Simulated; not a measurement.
# C2H8GeSi: a spread of methods and bases, part 2 of 2

Gaussian basis; the settings change from run to run. Earlier steps stand in the parts before.

## 8. B3LYP5/def2-SVP

Options: charge +1, multiplicity 2, a grid of angular degree 23, finite nuclei.

in.yaml

```yaml
crystal:
  periodic: [false, false, false]
  atoms:
    - {symbol: C, position_ang: [-0.545076, 0.302655, -1.236332]}
    - {symbol: Si, position_ang: [1.162572, 0.457672, -0.437378]}
    - {symbol: C, position_ang: [0.624274, -0.286172, 1.216510]}
    - {symbol: Ge, position_ang: [-1.202676, -0.487553, 0.463306]}
    - {symbol: H, position_ang: [-0.605617, -0.372505, -2.090194]}
    - {symbol: H, position_ang: [-1.027434, 1.243540, -1.502098]}
    - {symbol: H, position_ang: [1.637721, 1.865574, -0.326070]}
    - {symbol: H, position_ang: [2.215001, -0.337967, -1.129967]}
    - {symbol: H, position_ang: [0.677611, 0.384810, 2.074122]}
    - {symbol: H, position_ang: [1.098363, -1.230775, 1.484010]}
    - {symbol: H, position_ang: [-1.679765, -1.946551, 0.340583]}
    - {symbol: H, position_ang: [-2.277972, 0.352171, 1.177410]}
basis:
  gaussian: {orbitals: def2-SVP, final_grid: {core_spheres: 8, valence_spheres: 7, degree: 23}, nuclear_model: gaussian}
total_charge: 1
magnetization: {spin_polarized: true, initial_magnetization: 1}
hamiltonian: {xc: {name: B3LYP5}}
output: {forces: true}
```

On the command line:

```
> dft run in.yaml --threads 4 --pin off --events-out ev --progress --plain --max-ram 10444MiB
```

Log, cut to the lines that bear on the results:

```text
Functional definition: B3LYP5
  name "B3LYP5"
  cite "Stephens, Devlin, Chabalowski & Frisch, J. Phys. Chem. 98, 11623 (1994) doi:10.1021/j100096a001"
  cite "Becke, Phys. Rev. A 38, 3098 (1988) doi:10.1103/PhysRevA.38.3098"
  cite "Lee, Yang & Parr, Phys. Rev. B 37, 785 (1988) doi:10.1103/PhysRevB.37.785"
  cite "Vosko, Wilk & Nusair, Can. J. Phys. 58, 1200 (1980) doi:10.1139/p80-159"
[...]
1194 factors; integrals over basis functions are off by at most 1.3e-3 eV
[...]
mean field -66574.25718262 eV, -2446.5588258089 hartree, gradient 3.4e-5 eV, S^2 0.756576; 4 other end points of the search recorded, 0 dependent functions left out
[...]
reference -66574.25745196 eV, -2446.5588357070 hartree; 33, 32 occupied and 85, 86 virtual orbitals, 1194 factors
Total energy: -66574.25745196 eV, -2446.5588357070 hartree
[...]
Atom 2 at     0.624274    -0.286172     1.216510 Å, force     0.504110    -0.340472     1.291632 eV/Å
Atom 3 at    -1.202676    -0.487553     0.463306 Å, force    -0.519103    -0.205514     0.198267 eV/Å
Atom 4 at    -0.605617    -0.372505    -2.090194 Å, force    -0.009563    -0.198642    -0.322695 eV/Å
Atom 5 at    -1.027434     1.243540    -1.502098 Å, force    -0.146086     0.323781    -0.132766 eV/Å
Atom 6 at     1.637721     1.865574    -0.326070 Å, force    -0.419427     0.185153     0.244521 eV/Å
Atom 7 at     2.215001    -0.337967    -1.129967 Å, force    -0.252558    -0.455501     0.010910 eV/Å
Atom 8 at     0.677611     0.384810     2.074122 Å, force     0.061637     0.219186     0.303135 eV/Å
Atom 9 at     1.098363    -1.230775     1.484010 Å, force     0.198055    -0.303069     0.112601 eV/Å
Atom 10 at    -1.679765    -1.946551     0.340583 Å, force     0.447538    -0.170476    -0.254310 eV/Å
Atom 11 at    -2.277972     0.352171     1.177410 Å, force     0.282821     0.461261    -0.024100 eV/Å
Dipole moment:     0.236952     0.094264    -0.090350 e Å
```

It took 4.1 s on 4 threads of Intel Xeon Platinum 8259CL at 2.50GHz, shared host; peak memory 0.38 GiB.

Largest force 1.428 eV/Å, ⟨S²⟩ 0.757.

## 9. CCSD/6-31G

This run has 4 DIIS vectors.

in.yaml, as its differences from that of step 8:

```diff
@@ -16,6 +16,4 @@
 basis:
-  gaussian: {orbitals: def2-SVP, final_grid: {core_spheres: 8, valence_spheres: 7, degree: 23}, nuclear_model: gaussian}
-total_charge: 1
-magnetization: {spin_polarized: true, initial_magnetization: 1}
-hamiltonian: {xc: {name: B3LYP5}}
-output: {forces: true}
+  gaussian: {orbitals: 6-31G}
+hamiltonian: {xc: {name: HF}}
+correlation: {method: ccsd, diis_vectors: 4}
```

The command is unchanged.

Log, cut to the lines that bear on the results:

```text
Functional definition: HF
  name "HF"
  cite "Fock, Z. Phys. 61, 126 (1930) doi:10.1007/BF01340294"
  parent pbe
[...]
900 factors; integrals over basis functions are off by at most 3.8e-4 eV
[...]
mean field -66511.13233024 eV, -2444.2390302714 hartree, gradient 8.0e-6 eV, S^2 0.000000; 0 other end points of the search recorded, 0 dependent functions left out
16 core orbitals not correlated: weight in the atoms' cores, before any rotation towards them, 1.000 or more for the frozen orbitals, at most 0.000 for the correlated occupied ones
reference -66511.13233024 eV, -2444.2390302714 hartree; 17, 17 occupied and 43, 43 virtual orbitals, 900 factors
second order -12.22348528 eV of doubles, -0.00000000 eV of singles
cycle   1  -12.62600585 eV  change   -4.0e-1 eV  update   8.9e-2
[...]
cycle   9  -13.20824782 eV  change   -3.7e-5 eV  update   7.8e-6
Total energy: -66524.34057806 eV, -2444.7244244260 hartree
```

Wall time 1.4 s (4 threads of Intel Xeon Platinum 8259CL at 2.50GHz, shared host).

T1 0.009.

## 10. B2PLYP/def2-SVP

Options: charge +1, multiplicity 2.

in.yaml, as its differences from that of step 9:

```diff
@@ -16,4 +16,5 @@
 basis:
-  gaussian: {orbitals: 6-31G}
-hamiltonian: {xc: {name: HF}}
-correlation: {method: ccsd, diis_vectors: 4}
+  gaussian: {orbitals: def2-SVP}
+total_charge: 1
+magnetization: {spin_polarized: true, initial_magnetization: 1}
+hamiltonian: {xc: {name: B2PLYP}}
```

The command is unchanged.

Log, cut to the lines that bear on the results:

```text
Functional definition: B2PLYP
  name "B2PLYP"
  cite "Grimme, J. Chem. Phys. 124, 034108 (2006) doi:10.1063/1.2148954"
  cite "Becke, Phys. Rev. A 38, 3098 (1988) doi:10.1103/PhysRevA.38.3098"
  cite "Lee, Yang & Parr, Phys. Rev. B 37, 785 (1988) doi:10.1103/PhysRevB.37.785"
[...]
1194 factors; integrals over basis functions are off by at most 1.3e-3 eV
[...]
mean field -66557.30571036 eV, -2445.9358706937 hartree, gradient 2.5e-6 eV, S^2 0.768068; 6 other end points of the search recorded, 0 dependent functions left out
16 core orbitals not correlated: weight in the atoms' cores, before any rotation towards them, 1.000 or more for the frozen orbitals, at most 0.000 for the correlated occupied ones
reference -66557.30587665 eV, -2445.9358768048 hartree; 17, 16 occupied and 85, 86 virtual orbitals, 1194 factors
second order -20.35196172 eV of doubles, -0.00000000 eV of singles
Total energy: -66562.80090632 eV, -2446.1378154203 hartree
```

It took 20 s on 4 threads of Intel Xeon Platinum 8259CL at 2.50GHz, shared host; peak memory 0.59 GiB.

⟨S²⟩ 0.768.

## 11. The runs in one table

```tsv
level	charge	multiplicity	geometry	functions	energy (eV)	time
wB97X-V/aug-cc-pVTZ	0	1	relaxed	385	-66595.389	19 s
CAM-B3LYP/cc-pVTZ-DK	0	1	shaken	249	-67214.658	7.5 s
B2PLYP/def2-TZVP	0	3	scaled	195	-66572.112	32 s
B3LYP/def2-TZVP	0	1	scaled	195	-66603.131	3.8 s
RPBE/cc-pVDZ	1	2	shaken	113	-66588.306	3.8 s
CAM-B3LYP/def2-TZVPD	0	1	scaled, point charge	243	-66600.093	4.3 s
B3LYP5/def2-SVP	1	2	relaxed	118	-66574.257	4.1 s
CCSD/6-31G	0	1	relaxed	76	-66524.341	1.4 s
B2PLYP/def2-SVP	1	2	relaxed	118	-66562.801	20 s
```

## 12. Summary of results

The summary covers parts 1 to 2.

```
                                         quantity                   value
                                             runs                       9
                                         quickest       CCSD/6-31G, 1.4 s
                                          slowest  B2PLYP/def2-TZVP, 32 s
spread of total energies, same state and geometry                 71.0 eV
```

Run time spans a factor of 22, from CCSD/6-31G to B2PLYP/def2-TZVP. The jobs differ in tasks and options as well as level. The totals spread over 71 eV; they can't be compared across methods or bases. At the PBE0-D4/def2-TZVP geometry and in the same state, the sound runs without point charges leave forces up to 0.23 eV/Å (wB97X-V/aug-cc-pVTZ), against 3.1 eV/Å where the atoms were moved.
